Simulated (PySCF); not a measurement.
**Me2PhSiCl: NMR shifts**

What NMR shifts should Me2PhSiCl (`C[Si](C)(Cl)c1ccccc1`) show?

The runs use PySCF 2.14.0, with density-fitted response routines of our own; the level of theory stands in each step. All values are computed, except where a source is named. Atoms are numbered from 0 throughout.

### 1 The starting structure

21 atoms, charge 0, multiplicity 1; geometry from: GFN2-xTB.

Bonds of the start (Å): C0–Si1 1.91, Si1–C2 1.90, Si1–Cl3 2.05, Si1–C4 1.90, C4–C5 1.39, C5–C6 1.38, C6–C7 1.38, C7–C8 1.38, C8–C9 1.38, C9–C4 1.39, C0–H10 1.09, C0–H11 1.09, C0–H12 1.09, C2–H13 1.09, C2–H14 1.09, C2–H15 1.09, C5–H16 1.08, C6–H17 1.08, C7–H18 1.08, C8–H19 1.08, C9–H20 1.08.

### 2 Shielding tensors: PBE0/pcSseg-1

Job settings and geometry (Å):

```
{"job": {"kind": "nmr", "xc": "PBE0", "basis": "pcSseg-1"}, "charge": 0, "multiplicity": 1}
C     -2.087484    -1.242014     1.424029
Si    -1.424371    -0.479120    -0.191543
C     -2.438284     1.053298    -0.685560
Cl    -1.618882    -1.876640    -1.673511
C      0.421593    -0.076948    -0.023434
C      0.917939     1.207173    -0.229831
C      2.268653     1.480783    -0.110303
C      3.154947     0.471029     0.222245
C      2.680643    -0.812987     0.431887
C      1.329803    -1.080222     0.309230
H     -3.133313    -1.519048     1.326064
H     -1.536686    -2.139682     1.689644
H     -2.004835    -0.549095     2.255616
H     -2.378641     1.830646     0.069577
H     -3.486434     0.797877    -0.811406
H     -2.091465     1.473704    -1.625018
H      0.238610     2.005176    -0.490701
H      2.631399     2.484717    -0.278004
H      4.210241     0.682824     0.316111
H      3.366328    -1.607103     0.690060
H      0.971315    -2.087427     0.467295
```

Level: GIAO PBE0/pcSseg-1 NMR shielding, non-relativistic, gas phase.

What will the session give for the following? ¹³C shifts against TMS (PBE0/pcSseg-1, means over atoms taken as alike); ¹H shifts against TMS (PBE0/pcSseg-1, means over atoms taken as alike); ²⁹Si shifts against TMS (PBE0/pcSseg-1); ³⁵Cl shifts against HCl (PBE0/pcSseg-1). Wanted: ¹³C shifts against TMS; ¹H shifts against TMS; ²⁹Si shifts against TMS; ³⁵Cl shifts against HCl.

**Answer**, as computed:

```
                                                               quantity                                value
¹³C shifts against TMS (PBE0/pcSseg-1, means over atoms taken as alike)  144.0, 138.8, 135.8, 133.1, 3.4 ppm
 ¹H shifts against TMS (PBE0/pcSseg-1, means over atoms taken as alike)           7.77, 7.69, 7.67, 0.57 ppm
                                ²⁹Si shifts against TMS (PBE0/pcSseg-1)                             20.7 ppm
                                ³⁵Cl shifts against HCl (PBE0/pcSseg-1)                               20 ppm
                               measured, and computed on the same scale                 Si1 δ 20.3, 20.7 ppm
```

**Reading.** The one measured ²⁹Si shift is missed by +0.4 ppm (computed less measured, unscaled). Vibration, temperature and solvent are missing from the calculation, and it holds one conformer, so part of the miss against the measured shifts is not the functional's. NICS(1)zz of -29 ppm above the planar ring from C4 marks a diatropic (aromatic) ring current.

**Sources of the measured values.**

U. Herzog, Habilitationsschrift, TU Bergakademie Freiberg, 2002/2003 reports, for a solution: ²⁹Si shift of Si1 against TMS 20.3 ppm.

Cost: the PBE0/pcSseg-1 NMR shielding run behind this (21 atoms in its input) took 48 s of wall time on one thread (processor not recorded).
